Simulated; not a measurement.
# AgB2 (P6/mmm): band structure with PBE

Aim: the band structure of AgB2 with PBE.

Everything below comes from runs of the program. Logs are shortened: lines on timing, memory, paths and dates and some standing lists are left out, and cuts for length are marked.

### Step 1. The crystal as given

The structure is hexagonal, space group P6/mmm (No. 191). Conventional cell: a = 3.000 Å, b = 3.000 Å, c = 3.240 Å, α = 90.00°, β = 90.00°, γ = 120.00°. Ag (site symmetry 6/mmm) has 12 B at 2.37 Å as nearest neighbours. B (site symmetry -6m2) has 3 B at 1.73 Å as nearest neighbours.

### Step 2. Band structure, PBE

File input.yaml:

```yaml
crystal:
  lattice:
    - [3.0, 0.0, 0.0]
    - [-1.5, 2.5980762114, 0.0]
    - [0.0, 0.0, 3.24]
  atoms:
    - { symbol: Ag, position: [0.0, 0.0, 0.0] }
    - { symbol: B, position: [0.6666666667, 0.3333333333, 0.5] }
    - { symbol: B, position: [0.3333333333, 0.6666666667, 0.5] }
hamiltonian:
  xc: pbe
  pseudopotentials: { kind: paw }
kpoints:
  mp_grid: { grid: [7, 7, 6] }
  band_path:
    path:
      - [[0.0, 0.0, 0.0], [0.5, 0.0, 0.0], [0.3333333333, 0.3333333333, 0.0], [0.0, 0.0, 0.0], [0.0, 0.0, 0.5], [0.5, 0.0, 0.5], [0.3333333333, 0.3333333333, 0.5], [0.0, 0.0, 0.5]]
      - [[0.5, 0.0, 0.5], [0.5, 0.0, 0.0]]
      - [[0.3333333333, 0.3333333333, 0.0], [0.3333333333, 0.3333333333, 0.5]]
    npoints: 14
scf:
  occupations: { method: fermi_dirac, width: 0.05 }
  n_extra_bands: 7
output:
  forces: true
  stress: true
  eigenvalues: true
  fatbands: false
```

Potentials or basis: built-in PAW.

On the command line:

```console
dft run input.yaml --threads 2 --pin off --max-ram 5632MiB --backend cpu --events-out ev --progress --plain --runs-dir out
```

The program printed:

```text
Warning: RAYON_NUM_THREADS=2 ignored (pool sized by the plan → 2); use --threads N
scf.n_extra_bands = 7 over 13 filled bands (N_el = 25.0): the run solves 20 bands
Engine: dft, aarch64-unknown-linux-gnu
Pseudopotentials: kind: paw
Pseudopotential: Ag, paw, valence charge 19, recommended cutoff 420 eV (normal), Ag.paw
Pseudopotential: B, paw, valence charge 3, recommended cutoff 420 eV (normal), B.paw
Functional definition: PBE
  parameter kappa = 0.804
  parameter beta = 0.06672455060314922
  exchange = pbe_x(kappa = kappa, mu = beta*pi^2/3)
  correlation = pbe_c(beta = beta)
Crystal: 3 atoms, lattice volume = 25.253 Å³
Basis set: ecut = 420 eV, 491 PW (Γ), exchange–correlation on 48×48×48 points (8 copies of the dense FFT grid, shifted against one another)
Bands: 20, of which v1, the nominal top of the filled ones, is band 13 counted from 1 (12 counted from 0)
Symmetry: 24 space group operations
Space group: P6/mmm (ITA 191), of the structure as read, at distance tolerance 2.9e-5 Å
k-points: 32 of 294
Non-local potential: Ag, projectors of the file, l = 0: 3, l = 1: 2, l = 2: 2, l = 3: 1
Non-local potential: B, projectors of the file, l = 0: 2, l = 1: 2, l = 2: 1
PAW form: soft (Blöchl's): semilocal exchange-correlation on the pseudo side does not see the compensation charge
PAW one-centre angular grid: Ag, 590 points (default); XC on 64 Gauss nodes
PAW one-centre angular grid: B, 110 points (default); XC on 64 Gauss nodes
Initial density: superposition of atomic densities (neutral atoms: chi_scale 0, normalization atom), corrected by the library's trained network
Initial wavefunctions: pseudopotential atomic-orbital guess
Functional: x = pbe(κ = 0.804, μ = 0.2195149727645171), c = pbe(β = 0.06672455060314922)
SCF iter   1: F=—  HF=-7899.497189 eV  |F-HF|=—  |Δ(HF+E_count)|=         —  Δρ=3.00e-3  dr2=2.85e-3  ethr=1.77e-3  ⟨swp⟩=4.5  Hψ=2702  notcnv=0  defer=7
preconditioner: auto → none  [metal: Δε(μ)=0.044 eV  Ē_g=15.778 eV  σ=0.050 eV  W_gap=0.22  n_scr=8 (ndim 8)  ℏωp=30.5 eV  f_vac=0.000  D(μ)=1.72/eV (n_scr^D=20)  sad-step TF]
SCF iter   2: F=—  HF=-7899.497266 eV  |F-HF|=—  |Δ(HF+E_count)|=   7.71e-5  Δρ=1.92e-3  dr2=1.48e-3  ethr=1.14e-5  ⟨swp⟩=1.2  Hψ=908  notcnv=0  defer=39
SCF iter   3: F=—  HF=-7899.496964 eV  |F-HF|=—  |Δ(HF+E_count)|=   3.02e-4  Δρ=4.56e-4  dr2=5.56e-5  ethr=5.94e-6  ⟨swp⟩=1.5  Hψ=635  notcnv=0  defer=39
SCF iter   4: F=—  HF=-7899.496959 eV  |F-HF|=—  |Δ(HF+E_count)|=   5.45e-6  Δρ=1.59e-4  dr2=3.17e-6  ethr=2.22e-7  ⟨swp⟩=2.1  Hψ=785  notcnv=0  defer=39
iter 5 did not close the SCF: its close was put off for the readings that it lacked (scf_convergence_deferred on its scf_iter line)
SCF iter   5: F=-7899.496959 eV  HF=-7899.496959 eV  |F-HF|=1.05e-8  |Δ(HF+E_count)|=   3.95e-7  Δρ=1.82e-5  dr2=3.78e-8  ethr=1.27e-8  ⟨swp⟩=2.1  Hψ=897  notcnv=0  defer=39
SCF iter   6: F=-7899.496959 eV  HF=-7899.496959 eV  |F-HF|=1.82e-11  |Δ(HF+E_count)|=   2.50e-9  Δρ=1.50e-6  dr2=3.19e-10  ethr=1.51e-10  ⟨swp⟩=5.1  Hψ=2442  notcnv=0
SCF 1 converged in 6 iterations: F = -7899.496959 eV  dr2 = 3.19e-10
NSCF: frozen V_eff on 129 k-points
SCF converged after 6 iterations
Free energy (F): -7899.496959 eV
Harris-Foulkes:  -7899.496959 eV  (|F-HF|=1.82e-11)
Internal energy: -7899.483116 eV  (E = F + TS)
E sigma→0 (E₀):  -7899.490037 eV
Entropy (-TS):   -0.013842 eV (-4.614 meV/atom)
Fermi energy:    18.607433 eV
--- Per-component energies (eV) ---
  E_band       = -162.185241
  E_kinetic    = 633.742301
  E_local      = -2344.345359  (includes V_loc(G=0)·N_el)
  E_nonlocal   = 104.757765
  E_hartree    = 1087.747664
  E_xc         = -252.878924
  E_vxc        = -316.333750  (∫ρ·V_xc dr)
  E_paw        = -4058.907482  (= ΣΔE_a)
  E_vpaw       = -415.502112  (= ΣTr[D̂ρ^β])
  E_aug_tail   = 0.000326  (compensation charges beyond the density's cutoff)
  E_ewald      = -3069.599408
  E_smearing   = -0.013842  (= −TS)
  E_closure    = 0.000000  (closes the sum)
  Σ components = -7899.496959   (vs F -7899.496959, Δ=0.00e0)
--- Forces (eV/Å), atoms counted from 1 ---
  atom   1  Ag    -0.00000000     0.00000000     0.00000000
  atom   2  B      0.00000000     0.00000000     0.00000000
  atom   3  B      0.00000000    -0.00000000     0.00000000
  max |Σ_I F_I| component: 2.63e-31 eV/Å
--- Stress (GPa, compression-positive) ---
       43.213409      -0.000000       0.000000
       -0.000000      43.213409       0.000000
        0.000000       0.000000      75.090802
  P = ⅓ Tr σ = 53.8392 GPa (538.392 kbar)
--- Band table (eV; the first three rows and the last of 32) ---
  k-point 0: bands = ["-74.5487", "-38.0398", "-38.0398", "-38.0022", "4.1813", "11.3917", "11.9236", "11.9236", "13.4759", "13.4759", "15.3369", "19.6600", "19.6600", "24.1950", "24.1950", "24.2643", "25.7428", "28.5001", "35.3429", "37.4058"]
  k-point 1: bands = ["-74.5485", "-38.0393", "-38.0393", "-38.0085", "4.5438", "11.1006", "12.0544", "12.0544", "13.2733", "13.2733", "14.5668", "19.3373", "19.3373", "24.9181", "24.9181", "25.5966", "25.9600", "28.6163", "34.4610", "37.3506"]
  k-point 2: bands = ["-74.5479", "-38.0383", "-38.0383", "-38.0211", "5.5238", "9.9125", "12.3456", "12.3456", "12.9073", "12.9073", "13.8538", "18.6827", "18.6827", "25.3383", "26.6037", "26.6037", "28.8137", "29.5433", "32.9161", "37.2764"]
  k-point 31: bands = ["-74.5402", "-38.1069", "-38.0852", "-38.0143", "8.1468", "9.3410", "11.5807", "11.9482", "12.2725", "13.9412", "16.7040", "17.2003", "17.4121", "19.7460", "22.2940", "28.8713", "29.5038", "33.1162", "34.3224", "35.2073"]
```

Wall time 1.2 s (2 threads of Arm Neoverse V2, shared host); peak memory 0.28 GiB.

What came out:

| Quantity | Value |
| --- | --- |
| Free energy | -7899.4970 eV |
| Pressure | 53.8 GPa |
| Band gap on the k mesh | none (metal or under the smearing width) |

Stress tensor (GPa, compression positive):
```
43.21  0.00  0.00
 0.00 43.21  0.00
 0.00  0.00 75.09
```

Levels at the corners of the path, in eV from the Fermi level:
```tsv
point	band 9	band 10	band 11	band 12	band 13	band 14	band 15	band 16
Γ	-5.13	-5.13	-3.27	1.05	1.05	5.59	5.59	5.66
M	-5.43	-4.59	-3.37	-3.34	2.88	4.26	6.09	6.36
K	-6.62	-4.47	-4.47	-3.75	4.47	4.47	8.26	8.26
Γ	-5.13	-5.13	-3.27	1.05	1.05	5.59	5.59	5.66
A	-5.87	-5.87	-4.86	-0.26	-0.26	6.61	9.09	9.09
L	-4.64	-4.56	-4.53	-1.38	0.38	0.87	5.28	9.45
H	-6.26	-4.69	-1.40	-1.40	-0.33	-0.33	3.14	11.68
A	-5.87	-5.87	-4.86	-0.26	-0.26	6.61	9.09	9.09
L	-4.64	-4.56	-4.53	-1.38	0.38	0.87	5.28	9.45
M	-5.43	-4.59	-3.37	-3.34	2.88	4.26	6.09	6.36
K	-6.62	-4.47	-4.47	-3.75	4.47	4.47	8.26	8.26
H	-6.26	-4.69	-1.40	-1.40	-0.33	-0.33	3.14	11.68
```

Caveat: the pressure on the cell as given is tens of GPa.
